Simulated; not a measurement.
**F₂H₂S₂Zr: single points with varied inputs**

Aim: run F₂H₂S₂Zr under a spread of inputs, and see what each costs and gives.

Program: an electronic-structure code, Gaussian basis. Level of theory: the settings change from run to run. These are calculated values, not measurements.

### 1 The geometry

An earlier PBE0-D4 in a triple-zeta def2 set relaxation fixed the geometry. Zr takes a core potential in def2 sets; no spin-orbit term is included.

SMILES `[F][Zr]([F])([SH])[SH]`, 7 atoms, charge 0, spin multiplicity 1.

Atoms are counted from 1 here; the program's logs count them from 0.

Bond lengths: F1–Zr2 1.888 Å, Zr2–F3 1.888 Å, Zr2–S4 2.436 Å, Zr2–S5 2.436 Å, S4–H6 1.348 Å, S5–H7 1.348 Å. Angles: F1–Zr2–F3 114.8°, F1–Zr2–S4 105.2°, F1–Zr2–S5 111.5°, F3–Zr2–S4 111.5°, F3–Zr2–S5 105.2°, S4–Zr2–S5 108.7°, Zr2–S4–H6 90.7°, Zr2–S5–H7 90.7°.

### 2 r2SCAN/def2-mTZVP

This run has atoms shaken by 0.15 Å, a grid of angular degree 11, a point charge of -1.00 e beside it, rVV10 dispersion, relativity set to scalar.

in.yaml

```yaml
crystal:
  periodic: [false, false, false]
  atoms:
    - {symbol: F, position_ang: [-0.118881, -2.209900, -0.558479]}
    - {symbol: Zr, position_ang: [0.549719, -0.648573, 0.182249]}
    - {symbol: F, position_ang: [1.311424, -0.858559, 1.760083]}
    - {symbol: S, position_ang: [-2.012493, 0.603081, 0.659561]}
    - {symbol: S, position_ang: [0.942560, 0.956528, -1.063162]}
    - {symbol: H, position_ang: [-1.353431, 1.592416, 1.446268]}
    - {symbol: H, position_ang: [0.491090, 0.923786, -2.156099]}
basis:
  gaussian: {orbitals: def2-mTZVP, final_grid: {core_spheres: 5, valence_spheres: 4, degree: 11}, point_charges: [{charge: -1.00, position_ang: [5.603, -0.571, -0.826]}]}
hamiltonian: {xc: {name: r2SCAN}, dispersion: rvv10, pseudopotentials: {relativity: scalar}}
output: {forces: true}
```

Run with:

```
> dft run in.yaml --threads 4 --pin off --events-out ev --progress --plain --max-ram 10444MiB
```

The log of the run:

```text
Functional definition: r2SCAN+rVV10
  name "r2SCAN+rVV10"
  cite "Furness, Kaplan, Ning, Perdew & Sun, J. Phys. Chem. Lett. 11, 8208 (2020) doi:10.1021/acs.jpclett.0c02405"
  cite "Furness, Kaplan, Ning, Perdew & Sun, J. Phys. Chem. Lett. 11, 9248 (2020) doi:10.1021/acs.jpclett.0c03077"
  cite "Vydrov & Van Voorhis, J. Chem. Phys. 133, 244103 (2010) doi:10.1063/1.3521275"
  cite "Sabatini, Gorni & de Gironcoli, Phys. Rev. B 87, 041108(R) (2013) doi:10.1103/PhysRevB.87.041108"
  cite "Ning et al., Phys. Rev. B 106, 075422 (2022) doi:10.1103/PhysRevB.106.075422"
  parent "r2scan"
  parameter k0 = 0.174
  parameter k1 = 0.065
  parameter a1 = 4.9479
  exchange = r2scan_x(k0 = k0, k1 = k1, a1 = a1)
  correlation = r2scan_c + rvv10(11.95, 0.0093)
1147 factors; their error is unknown
mean field evaluation 1: about -28469.3592 eV, gradient 6.0e1 eV
mean field evaluation 2: about -28418.0184 eV, gradient 1.8e2 eV
mean field evaluation 4: about -28474.9548 eV, gradient 1.4e1 eV
mean field evaluation 8: about -28475.4899 eV, gradient 1.7e-1 eV
mean field evaluation 16: about -28475.4756 eV, gradient 1.3e-3 eV
mean field -28475.47562013 eV, -1046.4544276692 hartree, gradient 4.2e-5 eV, S^2 0.000000; 0 other end points of the search recorded, 0 dependent functions left out
the calculation of the forces begins
reference -28475.47564214 eV, -1046.4544284779 hartree; 32, 32 occupied and 89, 89 virtual orbitals, 1147 factors
Total energy: -28475.47564214 eV, -1046.4544284779 hartree
Relativity: scalar
Atom 0 at    -0.118881    -2.209900    -0.558479 Å, force    -0.496281    -1.605206    -0.831075 eV/Å
Atom 1 at     0.549719    -0.648573     0.182249 Å, force    -6.020295    -4.472671     1.410859 eV/Å
Atom 2 at     1.311424    -0.858559     1.760083 Å, force     2.632120    -0.255775     4.897202 eV/Å
Atom 3 at    -2.012493     0.603081     0.659561 Å, force     1.955500    -0.056691     0.951401 eV/Å
Atom 4 at     0.942560     0.956528    -1.063162 Å, force     5.454446     7.663791     0.629745 eV/Å
Atom 5 at    -1.353431     1.592416     1.446268 Å, force    -0.660324    -0.947856    -0.888073 eV/Å
Atom 6 at     0.491090     0.923786    -2.156099 Å, force    -2.663913    -0.302773    -6.191765 eV/Å
Dipole moment:     1.222100    -0.033504    -0.470569 e Å
```

Run time: 3.7 s. Hardware: 4 threads of Arm Neoverse V2, shared host.

Largest force 9.428 eV/Å, dipole 6.29 D.

### 3 BHLYP/x2c-TZVPPall

Set apart from the defaults: unrestricted orbitals, finite nuclei, D4 dispersion.

in.yaml

```yaml
crystal:
  periodic: [false, false, false]
  atoms:
    - {symbol: F, position_ang: [-0.177712, -2.259004, -0.575021]}
    - {symbol: Zr, position_ang: [0.221277, -0.605949, 0.246299]}
    - {symbol: F, position_ang: [1.254172, -0.731726, 1.822255]}
    - {symbol: S, position_ang: [-1.941348, 0.430092, 0.677766]}
    - {symbol: S, position_ang: [1.498431, 0.842611, -1.239308]}
    - {symbol: H, position_ang: [-1.336152, 1.512361, 1.207421]}
    - {symbol: H, position_ang: [0.542531, 0.743616, -2.185113]}
basis:
  gaussian: {orbitals: x2c-TZVPPall, nuclear_model: gaussian}
magnetization: {spin_polarized: true, initial_magnetization: 0}
hamiltonian: {xc: {name: BHLYP}, dispersion: d4}
output: {forces: true}
```

Launched as before.

The log of the run:

```text
Functional definition: BHLYP
  name "BHLYP"
  cite "Becke, J. Chem. Phys. 98, 1372 (1993) doi:10.1063/1.464304"
  cite "Becke, Phys. Rev. A 38, 3098 (1988) doi:10.1103/PhysRevA.38.3098"
  cite "Lee, Yang & Parr, Phys. Rev. B 37, 785 (1988) doi:10.1103/PhysRevB.37.785"
  parameter a = 0.5
  exchange = (1 - a)*b88_x + a*exact_x
  correlation = lyp_c
1791 factors; their error is unknown
mean field evaluation 1: about -125120.4152 eV, gradient 4.0e1 eV
mean field evaluation 2: about -125111.0697 eV, gradient 7.0e1 eV
mean field evaluation 4: about -125125.6486 eV, gradient 1.4e0 eV
mean field evaluation 8: about -125125.6562 eV, gradient 3.6e-2 eV
mean field evaluation 16: about -125126.3544 eV, gradient 1.7e-4 eV
mean field -125126.35441174 eV, -4598.3087109422 hartree, gradient 1.4e-5 eV, S^2 0.000000; 0 other end points of the search recorded, 0 dependent functions left out
the calculation of the forces begins
reference -125126.35463018 eV, -4598.3087189696 hartree; 46, 46 occupied and 207, 207 virtual orbitals, 1791 factors
Total energy: -125126.65146325 eV, -4598.3196273837 hartree
Relativity: scalar
Atom 0 at    -0.177712    -2.259004    -0.575021 Å, force     0.025700     0.086626     0.050878 eV/Å
Atom 1 at     0.221277    -0.605949     0.246299 Å, force     0.066892    -0.188084     0.079789 eV/Å
Atom 2 at     1.254172    -0.731726     1.822255 Å, force    -0.056115    -0.001126    -0.087115 eV/Å
Atom 3 at    -1.941348     0.430092     0.677766 Å, force     0.049776     0.262301     0.137467 eV/Å
Atom 4 at     1.498431     0.842611    -1.239308 Å, force    -0.151419     0.023017    -0.258201 eV/Å
Atom 5 at    -1.336152     1.512361     1.207421 Å, force    -0.144635    -0.216034    -0.106615 eV/Å
Atom 6 at     0.542531     0.743616    -2.185113 Å, force     0.209801     0.033300     0.183796 eV/Å
Dipole moment:    -0.048354     0.135598    -0.057367 e Å
```

Run time: 11 s. Hardware: 4 threads of Arm Neoverse V2, shared host; peak memory 1.3 GiB.

Largest force 0.300 eV/Å, dipole 0.74 D, ⟨S²⟩ 0.000.

### 4 SVWN5/def2-TZVPP

Set apart from the defaults: density fitting with def2-universal-jkfit, relativity set to none.

in.yaml, as its differences from that of step 3:

```diff
@@ -11,5 +11,3 @@
 basis:
-  gaussian: {orbitals: x2c-TZVPPall, nuclear_model: gaussian}
-magnetization: {spin_polarized: true, initial_magnetization: 0}
-hamiltonian: {xc: {name: BHLYP}, dispersion: d4}
-output: {forces: true}
+  gaussian: {orbitals: def2-TZVPP, fitting: {mean_field: def2-universal-jkfit}}
+hamiltonian: {xc: {name: SVWN5}, pseudopotentials: {relativity: none}}
```

Same command.

The log of the run:

```text
Functional definition: SVWN5
  name "SVWN5"
  cite "Dirac, Proc. Camb. Phil. Soc. 26, 376 (1930) doi:10.1017/S0305004100016108"
  cite "Slater, Phys. Rev. 81, 385 (1951) doi:10.1103/PhysRev.81.385"
  cite "Vosko, Wilk & Nusair, Can. J. Phys. 58, 1200 (1980) doi:10.1139/p80-159"
  exchange = slater_x
  correlation = vwn5_c
701 factors; integrals over basis functions are off by at most 1.6e0 eV
mean field evaluation 1: about -28311.2740 eV, gradient 5.7e1 eV
mean field evaluation 2: about -28264.2769 eV, gradient 1.9e2 eV
mean field evaluation 4: about -28316.5468 eV, gradient 1.0e1 eV
mean field evaluation 8: about -28316.7734 eV, gradient 8.0e-2 eV
mean field evaluation 16: about -28316.7738 eV, gradient 8.3e-5 eV
mean field -28316.77378047 eV, -1040.6222426337 hartree, gradient 8.3e-5 eV, S^2 0.000000; 0 other end points of the search recorded, 0 dependent functions left out
reference -28316.77384763 eV, -1040.6222451016 hartree; 32, 32 occupied and 198, 198 virtual orbitals, 701 factors
Total energy: -28316.77384763 eV, -1040.6222451016 hartree
```

Wall time 0.95 s (4 threads of Arm Neoverse V2, shared host).

### 5 LC-wPBE/def2-TZVPD

in.yaml, as its differences from that of step 4:

```diff
@@ -11,3 +11,4 @@
 basis:
-  gaussian: {orbitals: def2-TZVPP, fitting: {mean_field: def2-universal-jkfit}}
-hamiltonian: {xc: {name: SVWN5}, pseudopotentials: {relativity: none}}
+  gaussian: {orbitals: def2-TZVPD}
+hamiltonian: {xc: {name: LC-wPBE}}
+output: {forces: true}
```

Launched as before.

The log of the run:

```text
Functional definition: LC-wPBE
  name "LC-wPBE"
  cite "Vydrov & Scuseria, J. Chem. Phys. 125, 234109 (2006) doi:10.1063/1.2409292"
  cite "Heyd & Scuseria, J. Chem. Phys. 120, 7274 (2004) doi:10.1063/1.1668634"
  cite "Ernzerhof & Perdew, J. Chem. Phys. 109, 3313 (1998) doi:10.1063/1.476928"
  cite "Perdew, Burke & Ernzerhof, Phys. Rev. Lett. 77, 3865 (1996) doi:10.1103/PhysRevLett.77.3865"
  parent pbe
  parameter omega = 0.4/bohr
  exchange = pbe_x_sr(omega) + exact_x_lr(omega)
  correlation = pbe_c
1403 factors; their error is unknown
515 factors; integrals over basis functions are off by at most 3.8e-5 eV
mean field evaluation 1: about -28413.0625 eV, gradient 6.0e1 eV
mean field evaluation 2: about -28405.7493 eV, gradient 9.9e1 eV
mean field evaluation 4: about -28419.3869 eV, gradient 2.1e0 eV
mean field evaluation 8: about -28419.3964 eV, gradient 1.9e-1 eV
mean field evaluation 16: about -28419.3867 eV, gradient 6.1e-4 eV
mean field -28419.38665921 eV, -1044.3931963737 hartree, gradient 5.1e-5 eV, S^2 0.000000; 0 other end points of the search recorded, 0 dependent functions left out
the calculation of the forces begins
reference -28419.38665922 eV, -1044.3931963742 hartree; 32, 32 occupied and 198, 198 virtual orbitals, 1403 factors
Total energy: -28419.38665922 eV, -1044.3931963742 hartree
Atom 0 at    -0.177712    -2.259004    -0.575021 Å, force     0.014823    -0.050125     0.003946 eV/Å
Atom 1 at     0.221277    -0.605949     0.246299 Å, force    -0.071604     0.200504    -0.085105 eV/Å
Atom 2 at     1.254172    -0.731726     1.822255 Å, force     0.016373    -0.037235     0.033177 eV/Å
Atom 3 at    -1.941348     0.430092     0.677766 Å, force     0.161914     0.075856     0.062051 eV/Å
Atom 4 at     1.498431     0.842611    -1.239308 Å, force    -0.157445    -0.088132    -0.056613 eV/Å
Atom 5 at    -1.336152     1.512361     1.207421 Å, force    -0.080163    -0.121078    -0.062914 eV/Å
Atom 6 at     0.542531     0.743616    -2.185113 Å, force     0.116102     0.020211     0.105458 eV/Å
Dipole moment:    -0.025058     0.070224    -0.029629 e Å
```

Wall time 3.3 s (4 threads of Arm Neoverse V2, shared host); peak memory 0.5 GiB.

Largest force 0.229 eV/Å, dipole 0.39 D.

### 6 BHLYP/def2-TZVP

Options: finite nuclei, D3(BJ) dispersion, high accuracy.

in.yaml, as its differences from that of step 5:

```diff
@@ -11,4 +11,4 @@
 basis:
-  gaussian: {orbitals: def2-TZVPD}
-hamiltonian: {xc: {name: LC-wPBE}}
-output: {forces: true}
+  gaussian: {orbitals: def2-TZVP, nuclear_model: gaussian}
+hamiltonian: {xc: {name: BHLYP}, dispersion: d3bj}
+accuracy: high
```

Same command.

The log of the run:

```text
Functional definition: BHLYP
  name "BHLYP"
  cite "Becke, J. Chem. Phys. 98, 1372 (1993) doi:10.1063/1.464304"
  cite "Becke, Phys. Rev. A 38, 3098 (1988) doi:10.1103/PhysRevA.38.3098"
  cite "Lee, Yang & Parr, Phys. Rev. B 37, 785 (1988) doi:10.1103/PhysRevB.37.785"
  parameter a = 0.5
  exchange = (1 - a)*b88_x + a*exact_x
  correlation = lyp_c
3248 factors; integrals over basis functions are off by at most 5.1e-8 eV
mean field evaluation 1: about -28417.6094 eV, gradient 5.7e1 eV
mean field evaluation 2: about -28407.6577 eV, gradient 1.0e2 eV
mean field evaluation 4: about -28423.0856 eV, gradient 2.0e0 eV
mean field evaluation 8: about -28423.3945 eV, gradient 2.5e-1 eV
mean field evaluation 16: about -28423.3947 eV, gradient 4.5e-4 eV
mean field -28423.39466271 eV, -1044.5404877857 hartree, gradient 4.6e-8 eV, S^2 0.000000; 0 other end points of the search recorded, 0 dependent functions left out
reference -28423.39469553 eV, -1044.5404889917 hartree; 32, 32 occupied and 156, 156 virtual orbitals, 3248 factors
Total energy: -28423.74084116 eV, -1044.5532096090 hartree
```

Run time: 8.5 s. Hardware: 4 threads of Arm Neoverse V2, shared host; peak memory 0.98 GiB.

### 7 B3LYP/def2-SVP

This run has D3(BJ) with three-body dispersion.

in.yaml, as its differences from that of step 6:

```diff
@@ -11,4 +11,4 @@
 basis:
-  gaussian: {orbitals: def2-TZVP, nuclear_model: gaussian}
-hamiltonian: {xc: {name: BHLYP}, dispersion: d3bj}
-accuracy: high
+  gaussian: {orbitals: def2-SVP}
+hamiltonian: {xc: {name: B3LYP}, dispersion: d3bjatm}
+output: {forces: true}
```

Launched as before.

The log of the run:

```text
Functional definition: B3LYP
  name "B3LYP"
  cite "Stephens, Devlin, Chabalowski & Frisch, J. Phys. Chem. 98, 11623 (1994) doi:10.1021/j100096a001"
  cite "Becke, Phys. Rev. A 38, 3098 (1988) doi:10.1103/PhysRevA.38.3098"
  cite "Lee, Yang & Parr, Phys. Rev. B 37, 785 (1988) doi:10.1103/PhysRevB.37.785"
  cite "Vosko, Wilk & Nusair, Can. J. Phys. 58, 1200 (1980) doi:10.1139/p80-159"
  parameter a0 = 0.2
  parameter ax = 0.72
  parameter ac = 0.81
  exchange = (1 - a0 - ax)*slater_x + ax*b88_x + a0*exact_x
  correlation = (1 - ac)*vwn_rpa_c + ac*lyp_c
1008 factors; integrals over basis functions are off by at most 6.3e-4 eV
mean field evaluation 1: about -28410.1034 eV, gradient 5.3e1 eV
mean field evaluation 2: about -28378.4003 eV, gradient 1.5e2 eV
mean field evaluation 4: about -28415.0011 eV, gradient 4.2e0 eV
mean field evaluation 8: about -28415.1144 eV, gradient 3.3e-1 eV
mean field evaluation 16: about -28415.1147 eV, gradient 8.4e-5 eV
mean field -28415.11467648 eV, -1044.2362039043 hartree, gradient 8.4e-5 eV, S^2 0.000000; 0 other end points of the search recorded, 0 dependent functions left out
the calculation of the forces begins
reference -28415.11500577 eV, -1044.2362160054 hartree; 32, 32 occupied and 73, 73 virtual orbitals, 1008 factors
Total energy: -28415.48334754 eV, -1044.2497523156 hartree
Atom 0 at    -0.177712    -2.259004    -0.575021 Å, force    -0.100216    -0.319565    -0.187046 eV/Å
Atom 1 at     0.221277    -0.605949     0.246299 Å, force    -0.019212     0.053523    -0.022666 eV/Å
Atom 2 at     1.254172    -0.731726     1.822255 Å, force     0.211819     0.006595     0.319846 eV/Å
Atom 3 at    -1.941348     0.430092     0.677766 Å, force    -0.299563    -0.091279    -0.070062 eV/Å
Atom 4 at     1.498431     0.842611    -1.239308 Å, force     0.275090     0.160337     0.040648 eV/Å
Atom 5 at    -1.336152     1.512361     1.207421 Å, force     0.098005     0.205903     0.110013 eV/Å
Atom 6 at     0.542531     0.743616    -2.185113 Å, force    -0.165922    -0.015514    -0.190734 eV/Å
Dipole moment:    -0.049255     0.138095    -0.058407 e Å
```

Wall time 1.4 s (4 threads of Arm Neoverse V2, shared host).

Largest force 0.384 eV/Å, dipole 0.76 D.

### 8 RPBE/ANO-RCC-VTZP

Set apart from the defaults: atoms shaken by 0.15 Å, D3(BJ) with three-body dispersion, high accuracy.

in.yaml

```yaml
crystal:
  periodic: [false, false, false]
  atoms:
    - {symbol: F, position_ang: [-0.129520, -2.322786, -0.642266]}
    - {symbol: Zr, position_ang: [0.384351, -0.736226, 0.298734]}
    - {symbol: F, position_ang: [1.252521, -0.659313, 1.859969]}
    - {symbol: S, position_ang: [-1.886882, 0.581937, 0.668380]}
    - {symbol: S, position_ang: [1.512419, 1.158733, -0.911967]}
    - {symbol: H, position_ang: [-1.170672, 1.445271, 1.622933]}
    - {symbol: H, position_ang: [0.480508, 0.712710, -2.084432]}
basis:
  gaussian: {orbitals: ANO-RCC-VTZP}
hamiltonian: {xc: {name: RPBE}, dispersion: d3bjatm}
accuracy: high
output: {forces: true}
```

Launched as before.

The log of the run:

```text
Functional definition: RPBE
  name "RPBE"
  cite "Hammer, Hansen & Nørskov, Phys. Rev. B 59, 7413 (1999) doi:10.1103/PhysRevB.59.7413"
  cite "Perdew, Burke & Ernzerhof, Phys. Rev. Lett. 77, 3865 (1996) doi:10.1103/PhysRevLett.77.3865"
  parameter kappa = 0.804
  parameter beta = 0.06672455060314922
  exchange = rpbe_x(kappa = kappa, mu = beta*pi^2/3)
  correlation = pbe_c(beta = beta)
4235 factors; integrals over basis functions are off by at most 4.5e-9 eV
mean field evaluation 1: about -125116.4782 eV, gradient 5.9e1 eV
mean field evaluation 2: about -125044.0875 eV, gradient 2.2e2 eV
mean field evaluation 4: about -125121.1814 eV, gradient 2.0e1 eV
mean field evaluation 8: about -125122.3131 eV, gradient 4.3e-1 eV
mean field evaluation 16: about -125122.3090 eV, gradient 2.7e-4 eV
mean field -125122.30895725 eV, -4598.1600432317 hartree, gradient 2.3e-8 eV, S^2 0.000000; 0 other end points of the search recorded, 0 dependent functions left out
the calculation of the forces begins
reference -125122.30896341 eV, -4598.1600434583 hartree; 46, 46 occupied and 178, 178 virtual orbitals, 4235 factors
Total energy: -125123.84079650 eV, -4598.2163372861 hartree
Relativity: scalar
Atom 0 at    -0.129520    -2.322786    -0.642266 Å, force     0.198477    -0.277203    -0.042893 eV/Å
Atom 1 at     0.384351    -0.736226     0.298734 Å, force    -3.269423     2.636774    -3.266217 eV/Å
Atom 2 at     1.252521    -0.659313     1.859969 Å, force     1.820439    -0.263364     3.217124 eV/Å
Atom 3 at    -1.886882     0.581937     0.668380 Å, force     2.433609     0.096940     1.242256 eV/Å
Atom 4 at     1.512419     1.158733    -0.911967 Å, force    -2.263749    -1.876098    -2.072885 eV/Å
Atom 5 at    -1.170672     1.445271     1.622933 Å, force    -0.986346    -1.235332    -1.404812 eV/Å
Atom 6 at     0.480508     0.712710    -2.084432 Å, force     2.066993     0.918284     2.327427 eV/Å
Dipole moment:     0.279173    -0.196889     0.072943 e Å
```

Wall time 3.3 min (4 threads of Arm Neoverse V2, shared host); peak memory 1.7 GiB.

Largest force 5.321 eV/Å, dipole 1.68 D.

### 9 The runs in one table

| level | charge | multiplicity | geometry | functions | energy (eV) | time |
| --- | --- | --- | --- | --- | --- | --- |
| r2SCAN/def2-mTZVP | 0 | 1 | shaken, point charge | 121 | -28475.476 | 3.7 s |
| BHLYP/x2c-TZVPPall | 0 | 1 | relaxed | 253 | -125126.651 | 11 s |
| SVWN5/def2-TZVPP | 0 | 1 | relaxed | 230 | -28316.774 | 0.95 s |
| LC-wPBE/def2-TZVPD | 0 | 1 | relaxed | 230 | -28419.387 | 3.3 s |
| BHLYP/def2-TZVP | 0 | 1 | relaxed | 188 | -28423.741 | 8.5 s |
| B3LYP/def2-SVP | 0 | 1 | relaxed | 105 | -28415.483 | 1.4 s |
| RPBE/ANO-RCC-VTZP | 0 | 1 | shaken | 224 | -125123.841 | 3.3 min |

### 10 Outcome

| quantity | value |
| --- | --- |
| runs | 7 |
| quickest | SVWN5/def2-TZVPP, 0.95 s |
| slowest | RPBE/ANO-RCC-VTZP, 3.3 min |
| spread of total energies, same state and geometry | 96809.9 eV |
| dipole, same state and geometry | 0.39 to 0.76 D |

Run time spans a factor of 207, from SVWN5/def2-TZVPP to RPBE/ANO-RCC-VTZP. The jobs differ in tasks and options as well as level. Total energies at one charge and spin differ by 96810 eV between levels, so only differences within one level mean anything. Some of these runs are scalar-relativistic and others not, which shifts the totals of all-electron atoms past neon by eV; core potentials, where a basis has them, take the core out of the total altogether. At the PBE0-D4/def2-TZVP geometry and in the same state, runs without warnings or point charges leave forces up to 0.38 eV/Å (B3LYP/def2-SVP), against 5.3 eV/Å where the atoms were moved. At that geometry and state the dipole changes by 97 % between the lowest and highest value.
